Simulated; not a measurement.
# LaRuSi (LaSiRu-type): exact exchange against the cheap answer, part 3 of 4

Aim: see how the gap and pressure of LaRuSi (LaSiRu-type) move with the amount and range of exact exchange, and what each run costs.

DFT at several levels, plane waves, PAW. Earlier steps stand in the parts before.

**4. PBE0 form (fraction 0.35)**

The input, input.yaml:

```yaml
crystal:
  lattice:
    - [4.2337506854, 0.0, 0.0]
    - [0.0, 4.2337506854, 0.0]
    - [0.0, 0.0, 7.0021359383]
  atoms:
    - { symbol: La, position: [0.5, 0.0, 0.678820039] }
    - { symbol: La, position: [0.0, 0.5, 0.321179961] }
    - { symbol: Si, position: [0.5, 0.0, 0.1702248609] }
    - { symbol: Si, position: [0.0, 0.5, 0.8297751391] }
    - { symbol: Ru, position: [0.0, 0.0, 0.0] }
    - { symbol: Ru, position: [0.5, 0.5, 0.0] }
basis:
  ecutwfc: 420
  ecutrho_ratio: 4
kpoints:
  mp_grid: { grid: [4, 4, 4] }
hamiltonian:
  xc: { exchange: pbe, correlation: pbe, exx: { coeff: 0.35 } }
scf:
  occupations: { method: gaussian, width: 0.05 }
  n_extra_bands: 16
output:
  forces: true
  stress: true
  eigenvalues: true
  populations: true
  hubbard: { sites: [{ species: La, l: f }] }
  dos: { projected: true, de: 0.02 }
```

Run with:

```
dft run input.yaml --threads 8 --pin off --max-ram 12288MiB --backend cpu --events-out ev --progress --plain --runs-dir out
```

The log of the run:

```text
Warning: output.stress: scf.convergence.dr2_threshold = 1e-7 eV (the SCF's general default) is looser than the 6e-10 eV advised for a printed stress (1e-10 eV for each atom of the cell: 6). What an SCF threshold leaves in a stress goes as its square root, and in the free energy as the threshold itself, and one threshold admits the most on a small cell: of the crystals measured, under no hybrid functional and no lock of the moments, on runs that ended without the residual-converged pass, on stresses that held no estimate of that error, the worst erred by over 100 MPa in a component at 1e-7 eV an atom and by under 5 at 1e-10. Set scf.convergence.dr2_threshold to 6e-10 eV or tighter. The threshold is an SCF's pass mark: one that does not reach it within its budget of iterations ends unconverged, or closes short of it on a stop that the run arms, and scf.convergence.dr2_threshold's page says what that costs each kind of run
Warning: output.stress: scf.exx.energy_threshold = 1e-6 eV is looser than the 6e-8 eV advised for a stress under a hybrid functional (1e-8 eV for each atom of the cell: 6). Every SCF of the exchange loop can meet its threshold on dr2 while the loop round them stops early: no threshold on dr2 bounds what that leaves in the stress. Set scf.exx.energy_threshold to 6e-8 eV or tighter. The threshold is the loop's pass mark: a loop that does not reach it within its budget of cycles ends unconverged, and scf.exx.energy_threshold's page has the law
Warning: RAYON_NUM_THREADS=8 ignored (pool sized by the plan → 8); use --threads N
La: projections on atomic orbitals take those of the free atom [Kr 4d10] 4f0 5s2 5p6 5d1 6s2, of charge +0.00 (hamiltonian.pseudopotentials.projection_atoms); the dataset's partial waves leave at most 1.9e-5 of an orbital's norm unspanned inside its sphere
scf.n_extra_bands = 16 over 31 filled bands (N_el = 62.0): the run solves 47 bands
Engine: dft, aarch64-unknown-linux-gnu
Pseudopotentials: kind: paw
Pseudopotential: La, paw, valence charge 11, recommended cutoff 420 eV (normal), La.paw
Pseudopotential: Si, paw, valence charge 4, recommended cutoff 420 eV (normal), Si.paw
Pseudopotential: Ru, paw, valence charge 16, recommended cutoff 420 eV (normal), Ru.paw
Functional definition: unnamed
  parameter a_1 = 0.35
  exchange = (1 - a_1)*pbe_x + a_1*exact_x
  correlation = pbe_c
Crystal: 6 atoms, lattice volume = 125.511 Å³
Basis set: ecut = 420 eV, 2447 PW (Γ), exchange–correlation on 60×60×96 points (8 copies of the dense FFT grid, shifted against one another)
Bands: 47, of which v1, the nominal top of the filled ones, is band 31 counted from 1 (30 counted from 0)
Symmetry: 16 space group operations
Space group: P4/nmm (ITA 129), of the structure as read, at distance tolerance 5.0e-5 Å
k-points: 18 of 64
Non-local potential: La, projectors of the file, l = 0: 3, l = 1: 2, l = 2: 2, l = 3: 3
Non-local potential: Si, projectors of the file, l = 0: 2, l = 1: 2, l = 2: 2
Non-local potential: Ru, projectors of the file, l = 0: 3, l = 1: 2, l = 2: 2, l = 3: 1
PAW form: soft (Blöchl's): semilocal exchange-correlation on the pseudo side does not see the compensation charge
PAW frozen core: La, regenerated for the run's functional, and the local potential with it (the file was generated under x = pbe(κ = 0.804, μ = 0.2195149727645171), c = pbe(β = 0.06672455060314922))
PAW frozen core: Si, regenerated for the run's functional, and the local potential with it (the file was generated under x = pbe(κ = 0.804, μ = 0.2195149727645171), c = pbe(β = 0.06672455060314922))
PAW frozen core: Ru, regenerated for the run's functional, and the local potential with it (the file was generated under x = pbe(κ = 0.804, μ = 0.2195149727645171), c = pbe(β = 0.06672455060314922))
PAW one-centre angular grid: La, 590 points (default); XC on 64 Gauss nodes
PAW one-centre angular grid: Si, 110 points (default); XC on 64 Gauss nodes
PAW one-centre angular grid: Ru, 590 points (default); XC on 64 Gauss nodes
Initial density: superposition of atomic densities (neutral atoms: chi_scale 0, normalization atom), corrected by the library's trained network
Initial wavefunctions: pseudopotential atomic-orbital guess
Functional: x = pbe(κ = 0.804, μ = 0.2195149727645171), c = pbe(β = 0.06672455060314922), warm-up for x = 0.65 pbe(κ = 0.804, μ = 0.2195149727645171) + 0.35 exact, c = pbe(β = 0.06672455060314922)
SCF iter   1: F=—  HF=-25533.842830 eV  |F-HF|=—  |Δ(HF+E_count)|=         —  Δρ=3.05e-3  dr2=1.64e-2  ethr=1.77e-3  ⟨swp⟩=5.1  Hψ=3741  notcnv=0
preconditioner: auto → Kerker (q_TF=auto, 2.426 Å⁻¹)  [metal: Δε(μ)=0.036 eV  Ē_g=8.845 eV  σ=0.050 eV  W_gap=0.35  n_scr=36 (ndim 8)  ℏωp=21.5 eV  f_vac=0.000  D(μ)=5.79/eV (n_scr^D=46)]
SCF iter   2: F=—  HF=-25533.844752 eV  |F-HF|=—  |Δ(HF+E_count)|=   1.92e-3  Δρ=1.65e-3  dr2=4.88e-3  ethr=2.64e-5  ⟨swp⟩=4.9  Hψ=2155  notcnv=0
iter 3 solved again at ethr=1.81e-7 eV; its pass at ethr=7.86e-6 eV (dr2=1.12e-4 eV) is discarded
SCF iter   3: F=—  HF=-25533.844956 eV  |F-HF|=—  |Δ(HF+E_count)|=   2.04e-4  Δρ=3.21e-4  dr2=1.29e-4  ethr=1.81e-7  ⟨swp⟩=5.0  Hψ=3956  notcnv=0
SCF iter   4: F=—  HF=-25533.844956 eV  |F-HF|=—  |Δ(HF+E_count)|=   1.59e-7  Δρ=1.66e-4  dr2=7.07e-5  ethr=1.81e-7  ⟨swp⟩=4.7  Hψ=1844  notcnv=0
SCF iter   5: F=—  HF=-25533.844950 eV  |F-HF|=—  |Δ(HF+E_count)|=   5.75e-6  Δρ=5.54e-5  dr2=1.11e-5  ethr=1.14e-7  ⟨swp⟩=2.0  Hψ=1409  notcnv=0
SCF iter   6: F=—  HF=-25533.844950 eV  |F-HF|=—  |Δ(HF+E_count)|=   5.88e-8  Δρ=1.79e-5  dr2=5.74e-7  ethr=1.79e-8  ⟨swp⟩=4.1  Hψ=1672  notcnv=0
SCF iter   7: F=—  HF=-25533.844950 eV  |F-HF|=—  |Δ(HF+E_count)|=   8.38e-9  Δρ=4.09e-6  dr2=2.83e-8  ethr=9.26e-10  ⟨swp⟩=4.1  Hψ=1760  notcnv=0
SCF iter   8: F=—  HF=-25533.844950 eV  |F-HF|=—  |Δ(HF+E_count)|=   7.49e-9  Δρ=2.42e-6  dr2=1.47e-8  ethr=4.57e-11  ⟨swp⟩=4.7  Hψ=2229  notcnv=0
SCF iter   9: F=—  HF=-25533.844950 eV  |F-HF|=—  |Δ(HF+E_count)|=   1.52e-9  Δρ=9.35e-7  dr2=2.32e-9  ethr=2.38e-11  ⟨swp⟩=2.0  Hψ=1411  notcnv=0
[... 1 line left out ...]
SCF 1 converged in 10 iterations: F = -25533.844950 eV  dr2 = 1.18e-10
Initial density: handed on by an earlier stage of this run
Initial wavefunctions: those handed on with the density
Functional: x = 0.65 pbe(κ = 0.804, μ = 0.2195149727645171) + 0.35 exact, c = pbe(β = 0.06672455060314922)
Frozen-core exchange: fock
[... 2 lines left out ...]
preconditioner: auto → none  [insulator: Δε(μ)=0.140 eV  Ē_g=13.469 eV  σ=0.050 eV  W_gap=0.75  n_scr=36 (ndim 8)  ℏωp=21.5 eV  f_vac=0.000  D(μ)=1.13/eV (n_scr^D=2)]
[... 7 lines left out ...]
SCF 2 converged in 8 iterations: F = -25549.169645 eV  dr2 = 2.54e-8
  Residual-converged pass: ⟨swp⟩=4.2  Hψ=2223  notcnv=0  max |occ|·‖R‖ = 6.6e-6 eV (tolerance 6.7e-6 eV)  dr2=1.50e-8  dr2_onsite=1.64e-9  max |Δocc| = 8.4e-15
hybrid outer 1: dexx = +9.928e-2 eV, tail = 6.41e-2 eV
Frozen-core exchange: fock
[... 1 line left out ...]
preconditioner: auto → none  [insulator: Δε(μ)=0.503 eV  Ē_g=13.046 eV  σ=0.050 eV  W_gap=0.75  n_scr=36 (ndim 8)  ℏωp=21.5 eV  f_vac=0.000  D(μ)=1.12/eV (n_scr^D=2)]
[... 6 lines left out ...]
SCF 3 converged in 7 iterations: F = -25549.295586 eV  dr2 = 1.23e-10
  Residual-converged pass: ⟨swp⟩=4.1  Hψ=2200  notcnv=0  max |occ|·‖R‖ = 2.6e-7 eV (tolerance 2.7e-7 eV)  dr2=1.29e-10  dr2_onsite=6.03e-12  max |Δocc| = 8.8e-16
hybrid outer 2: dexx = +9.101e-3 eV, tail = 7.25e-3 eV, Δε = 1.62e-1 eV (about 6.91e-2 eV left of the loop's levels), ΔF = 1.55e-1 eV/Å (tail 2.86e-1)
Frozen-core exchange: fock
[... 1 line left out ...]
preconditioner: auto → none  [insulator: Δε(μ)=0.507 eV  Ē_g=12.998 eV  σ=0.050 eV  W_gap=0.75  n_scr=36 (ndim 8)  ℏωp=21.5 eV  f_vac=0.000  D(μ)=1.12/eV (n_scr^D=2)]
[... 2 lines left out ...]
SCF 4 stopped early in 3 iterations: F = -25549.309989 eV  dr2 = 1.80e-4
  Residual-converged pass: ⟨swp⟩=3.2  Hψ=1865  notcnv=0  max |occ|·‖R‖ = 6.6e-6 eV (tolerance 6.7e-6 eV)  dr2=1.80e-4  dr2_onsite=6.33e-6  max |Δocc| = 6.4e-14
hybrid outer 3: dexx = +2.775e-3 eV, tail = 3.61e-3 eV, Δε = 5.64e-2 eV (about 1.32e-2 eV left of the loop's levels), ΔF = 4.88e-2 eV/Å (tail 7.64e-2)
Frozen-core exchange: fock
[... 1 line left out ...]
preconditioner: auto → none  [insulator: Δε(μ)=0.504 eV  Ē_g=12.979 eV  σ=0.050 eV  W_gap=0.75  n_scr=36 (ndim 8)  ℏωp=21.5 eV  f_vac=0.000  D(μ)=1.12/eV (n_scr^D=2)]
[... 9 lines left out ...]
SCF iter  10: F=—  HF=-25549.310417 eV  |F-HF|=—  |Δ(HF+E_count)|=   2.09e-6  Δρ=1.80e-5  dr2=2.65e-7  ethr=1.88e-12 (applied; sched 1.48e-12)  ⟨swp⟩=10.2  Hψ=4233  notcnv=0  defer=60  reapply=2
SCF iter  11: F=—  HF=-25549.310417 eV  |F-HF|=—  |Δ(HF+E_count)|=   3.63e-7  Δρ=1.04e-5  dr2=2.13e-7  ethr=2.67e-12 (applied; sched 1.48e-12)  ⟨swp⟩=7.2  Hψ=3573  notcnv=0  defer=64
SCF iter  12: F=—  HF=-25549.310418 eV  |F-HF|=—  |Δ(HF+E_count)|=   4.59e-7  Δρ=2.18e-5  dr2=2.21e-6  ethr=1.76e-12 (applied; sched 1.48e-12)  ⟨swp⟩=9.6  Hψ=4169  notcnv=0  defer=37  reapply=1  recentre
SCF iter  13: F=—  HF=-25549.310417 eV  |F-HF|=—  |Δ(HF+E_count)|=   3.89e-7  Δρ=1.54e-6  dr2=2.97e-9  ethr=2.64e-12 (applied; sched 1.48e-12)  ⟨swp⟩=8.3  Hψ=3823  notcnv=0  defer=15  reapply=1
SCF iter  14: F=—  HF=-25549.310417 eV  |F-HF|=—  |Δ(HF+E_count)|=   2.52e-9  Δρ=5.56e-7  dr2=3.40e-10  ethr=2.41e-12 (applied; sched 1.48e-12)  ⟨swp⟩=7.3  Hψ=2663  notcnv=0  defer=34
SCF iter  15: F=-25549.310417 eV  HF=-25549.310417 eV  |F-HF|=1.09e-11  |Δ(HF+E_count)|=  3.60e-10  Δρ=1.46e-7  dr2=2.39e-11  ethr=1.63e-12 (applied; sched 1.00e-12)  ⟨swp⟩=4.9  Hψ=1824  notcnv=0
SCF 5 converged in 15 iterations: F = -25549.310417 eV  dr2 = 2.39e-11
  Residual-converged pass: ⟨swp⟩=3.6  Hψ=1917  notcnv=0  max |occ|·‖R‖ = 2.7e-7 eV (tolerance 2.7e-7 eV)  dr2=2.41e-11  dr2_onsite=6.64e-13  max |Δocc| = 6.6e-17
hybrid outer 4: dexx = +1.110e-4 eV, tail = 5.00e-6 eV, Δε = 1.26e-2 eV (about 2.64e-3 eV left of the loop's levels), ΔF = 3.23e-3 eV/Å (tail 1.66e-3)
Frozen-core exchange: fock
SCF iter   1: F=—  HF=-25549.310419 eV  |F-HF|=—  |Δ(HF+E_count)|=         —  Δρ=3.28e-6  dr2=4.19e-9  ethr=1.97e-9  ⟨swp⟩=11.1  Hψ=3006  notcnv=0
preconditioner: auto → none  [insulator: Δε(μ)=0.504 eV  Ē_g=12.967 eV  σ=0.050 eV  W_gap=0.75  n_scr=36 (ndim 8)  ℏωp=21.5 eV  f_vac=0.000  D(μ)=1.12/eV (n_scr^D=2)]
SCF iter   2: F=—  HF=-25549.310419 eV  |F-HF|=—  |Δ(HF+E_count)|=   6.54e-9  Δρ=2.12e-6  dr2=2.27e-9  ethr=4.29e-12  ⟨swp⟩=8.5  Hψ=2647  notcnv=0  defer=14
SCF iter   3: F=—  HF=-25549.310419 eV  |F-HF|=—  |Δ(HF+E_count)|=   1.08e-9  Δρ=1.33e-6  dr2=5.35e-9  ethr=3.18e-12  ⟨swp⟩=7.1  Hψ=2348  notcnv=0  defer=29  recentre
SCF iter   4: F=-25549.310419 eV  HF=-25549.310419 eV  |F-HF|=8.73e-11  |Δ(HF+E_count)|=   1.03e-9  Δρ=3.53e-7  dr2=9.94e-11  ethr=3.18e-12  ⟨swp⟩=6.8  Hψ=2120  notcnv=0  defer=41
SCF 6 converged in 4 iterations: F = -25549.310419 eV  dr2 = 9.94e-11
  Residual-converged pass: ⟨swp⟩=3.8  Hψ=1975  notcnv=0  max |occ|·‖R‖ = 2.7e-7 eV (tolerance 2.7e-7 eV)  dr2=1.06e-10  dr2_onsite=4.67e-12  max |Δocc| = 2.7e-17
hybrid outer 5: dexx = +1.317e-8 eV, tail = 5.52e-10 eV, Δε = 1.40e-4 eV (about 1.08e-5 eV left of the loop's levels), ΔF = 4.50e-5 eV/Å (tail 6.22e-5)
hybrid SCF converged: 5 outer / 37 inner (+10 warm-up), last move |dexx| = 1.32e-8 eV, tail = 5.52e-10 eV
Stability not checked: this state was not tested for a lower state beside it, because the functional holds exact exchange (a hybrid, or Hartree-Fock), whose exchange loop this test does not read (fock_operator; see scf.lower_state_search)
Free energy (F): -25549.310419 eV
Frozen-core exchange: fock
Harris-Foulkes:  -25549.310419 eV  (|F-HF|=8.73e-11)
Internal energy: -25549.309014 eV  (E = F + TS)
E sigma→0 (E₀):  -25549.309717 eV
Entropy (-TS):   -0.001404 eV (-0.234 meV/atom)
Fermi energy:    13.729416 eV
--- Per-component energies (eV) ---
  E_band       = -535.621754
  E_kinetic    = 1506.986255
  E_local      = -6124.081947  (includes V_loc(G=0)·N_el)
  E_nonlocal   = 918.294838
  E_hartree    = 2396.683292
  E_xc         = -530.368816
  E_vxc        = -597.514864  (∫ρ·V_xc dr)
  E_exx        = -266.593911  (= α·E_x^exact, valence–valence)
  E_paw        = -18771.214421  (= ΣΔE_a)
  E_vpaw       = -499.483831  (= ΣTr[D̂ρ^β])
  E_aug_tail   = -0.000316  (compensation charges beyond the density's cutoff)
  E_ewald      = -4677.004062
  E_core_change = -2.009927  (= ΣΔE_core)
  E_smearing   = -0.001404  (= −TS)
  E_closure    = 0.000001  (closes the sum)
  Σ components = -25549.310419   (vs F -25549.310419, Δ=0.00e0)
--- Forces (eV/Å), atoms counted from 1 ---
  atom   1  La    -0.00000000     0.00000000     0.41484193
  atom   2  La     0.00000000     0.00000000    -0.41484193
  atom   3  Si    -0.00000000     0.00000000    -0.89949256
  atom   4  Si    -0.00000000     0.00000000     0.89949256
  atom   5  Ru     0.00000000     0.00000000    -0.00000000
  atom   6  Ru     0.00000000     0.00000000     0.00000000
  max |Σ_I F_I| component: 1.11e-16 eV/Å
--- Stress (GPa, compression-positive) ---
       -1.046742       0.000000       0.000000
        0.000000      -1.046742       0.000000
        0.000000       0.000000      -1.925928
  P = ⅓ Tr σ = -1.3398 GPa (-13.398 kbar)
--- Band table (eV; the first three rows and the last of 18) ---
  k-point 0: bands = ["-65.0239", "-64.9839", "-33.3170", "-33.3170", "-33.0680", "-33.0680", "-33.0291", "-32.9731", "-23.1875", "-23.0770", "-5.7013", "-5.3767", "-5.3767", "-5.2106", "-5.1339", "-5.1339", "2.2858", "3.4249", "7.4260", "8.2099", "8.2099", "8.5205", "8.7752", "9.8599", "10.4848", "10.4848", "12.2769", "12.4043", "12.4043", "12.9486", "14.6205", "15.0898", "15.4066", "16.4380", "17.1276", "17.4298", "17.4298", "17.6172", "17.7482", "17.7482", "18.0554", "19.1698", "19.2087", "19.6640", "19.6640", "19.6667", "19.7805"]
  k-point 1: bands = ["-65.0239", "-64.9839", "-33.3170", "-33.3170", "-33.0679", "-33.0679", "-33.0293", "-32.9729", "-23.1826", "-23.0820", "-5.6549", "-5.3869", "-5.3869", "-5.2748", "-5.1240", "-5.1240", "2.4752", "3.4554", "7.3019", "8.0061", "8.2175", "8.2175", "8.7778", "10.0473", "10.4659", "10.4659", "12.2714", "12.4625", "12.4625", "12.8334", "12.8993", "15.4709", "16.4394", "16.6950", "16.7805", "16.7805", "17.3046", "17.9930", "18.2264", "18.2264", "18.5211", "19.0510", "19.1665", "19.4753", "19.4753", "19.5506", "19.8101"]
  k-point 2: bands = ["-65.0240", "-64.9840", "-33.3170", "-33.3170", "-33.0679", "-33.0679", "-33.0294", "-32.9730", "-23.1773", "-23.0875", "-5.5868", "-5.3964", "-5.3964", "-5.3615", "-5.1149", "-5.1149", "2.7053", "3.4578", "7.2783", "7.4393", "8.2254", "8.2254", "8.7804", "10.3026", "10.4425", "10.4425", "12.0330", "12.2919", "12.5426", "12.5426", "12.6758", "15.9389", "16.3420", "16.3420", "16.4406", "17.1360", "17.5296", "18.6747", "18.7598", "18.9136", "18.9136", "18.9624", "18.9624", "18.9695", "19.3096", "19.6790", "19.7517"]
  k-point 17: bands = ["-65.0037", "-65.0037", "-33.3445", "-33.3445", "-33.0476", "-33.0476", "-32.9966", "-32.9966", "-23.0920", "-23.0920", "-5.7424", "-5.7424", "-5.3966", "-5.3966", "-5.3615", "-5.3615", "3.8619", "3.8619", "7.3283", "7.3283", "9.6726", "9.6726", "10.2102", "10.2102", "10.4229", "10.4229", "11.1683", "11.1683", "11.7512", "11.7512", "12.6971", "12.6971", "15.1797", "15.1797", "16.9100", "16.9100", "18.8836", "18.8836", "18.9932", "18.9932", "19.4180", "19.4180", "19.5386", "19.5386", "19.7221", "19.7221", "19.7477"]
--- Löwdin populations: 6 sites ---
  site symbol       q [e]
     0     La     10.7498
     1     La     10.7498
     2     Si      4.0865
     3     Si      4.0865
     4     Ru     15.9855
     5     Ru     15.9855
  spilling = 0.005749 (of n_electrons = 62.000000)
--- Occupation matrices: 2 shells (Löwdin-built; ε = 2.00e-2, provisional) ---
  La0 f_4F: site group C4v (4mm)
  La0 f_4F -      Tr n = 0.0602  λ = 0.007 0.008 0.008 0.009 0.009 0.009 0.010  [7× z3 0.14 E(0.57)]
  La1 f_4F: site group C4v (4mm)
  La1 f_4F -      Tr n = 0.0602  λ = 0.007 0.008 0.008 0.009 0.009 0.009 0.010  [7× z3 0.14 E(0.57)]
  Tr n, λ and their labels are of the run-group-symmetrised matrices; stabiliser: 32 of 32 elements of G0×{1,Θ} (closed), max defect 3.5e-17 at τ = 4.2e-3
```

Wall time 41 s (8 threads of Arm Neoverse V2, shared host); peak memory 2.9 GiB.

This gives: volume 20.918 Å³/atom, pressure -1.34 GPa, no gap.

States per cell in windows of 1 eV (zero at the Fermi level), total and by projection:

| from | to | total | Ru 4d | La 5d | Si 3p | La 4f |
| --- | --- | --- | --- | --- | --- | --- |
| -7 | -6 | 1.07 | 0.44 | 0.13 | 0.32 | 0.00 |
| -6 | -5 | 4.25 | 2.01 | 0.40 | 1.24 | 0.02 |
| -5 | -4 | 5.38 | 3.18 | 0.56 | 1.24 | 0.03 |
| -4 | -3 | 4.71 | 2.83 | 0.46 | 0.97 | 0.04 |
| -3 | -2 | 5.93 | 4.05 | 0.80 | 0.66 | 0.06 |
| -2 | -1 | 2.61 | 1.30 | 0.55 | 0.49 | 0.04 |
| -1 | 0 | 2.26 | 0.48 | 1.17 | 0.33 | 0.04 |
| 0 | 1 | 1.28 | 0.22 | 0.68 | 0.20 | 0.03 |
| 1 | 2 | 3.13 | 0.52 | 1.76 | 0.31 | 0.12 |
| 2 | 3 | 2.57 | 0.71 | 1.18 | 0.26 | 0.16 |
| 3 | 4 | 3.53 | 1.25 | 1.18 | 0.48 | 0.30 |
| 4 | 5 | 5.05 | 0.52 | 2.15 | 0.38 | 1.31 |

The projection uses the shells of the potentials' files: it has no valence p orbitals on Ru, so such weight is missing from the shares.

[end of part 3 of 4]
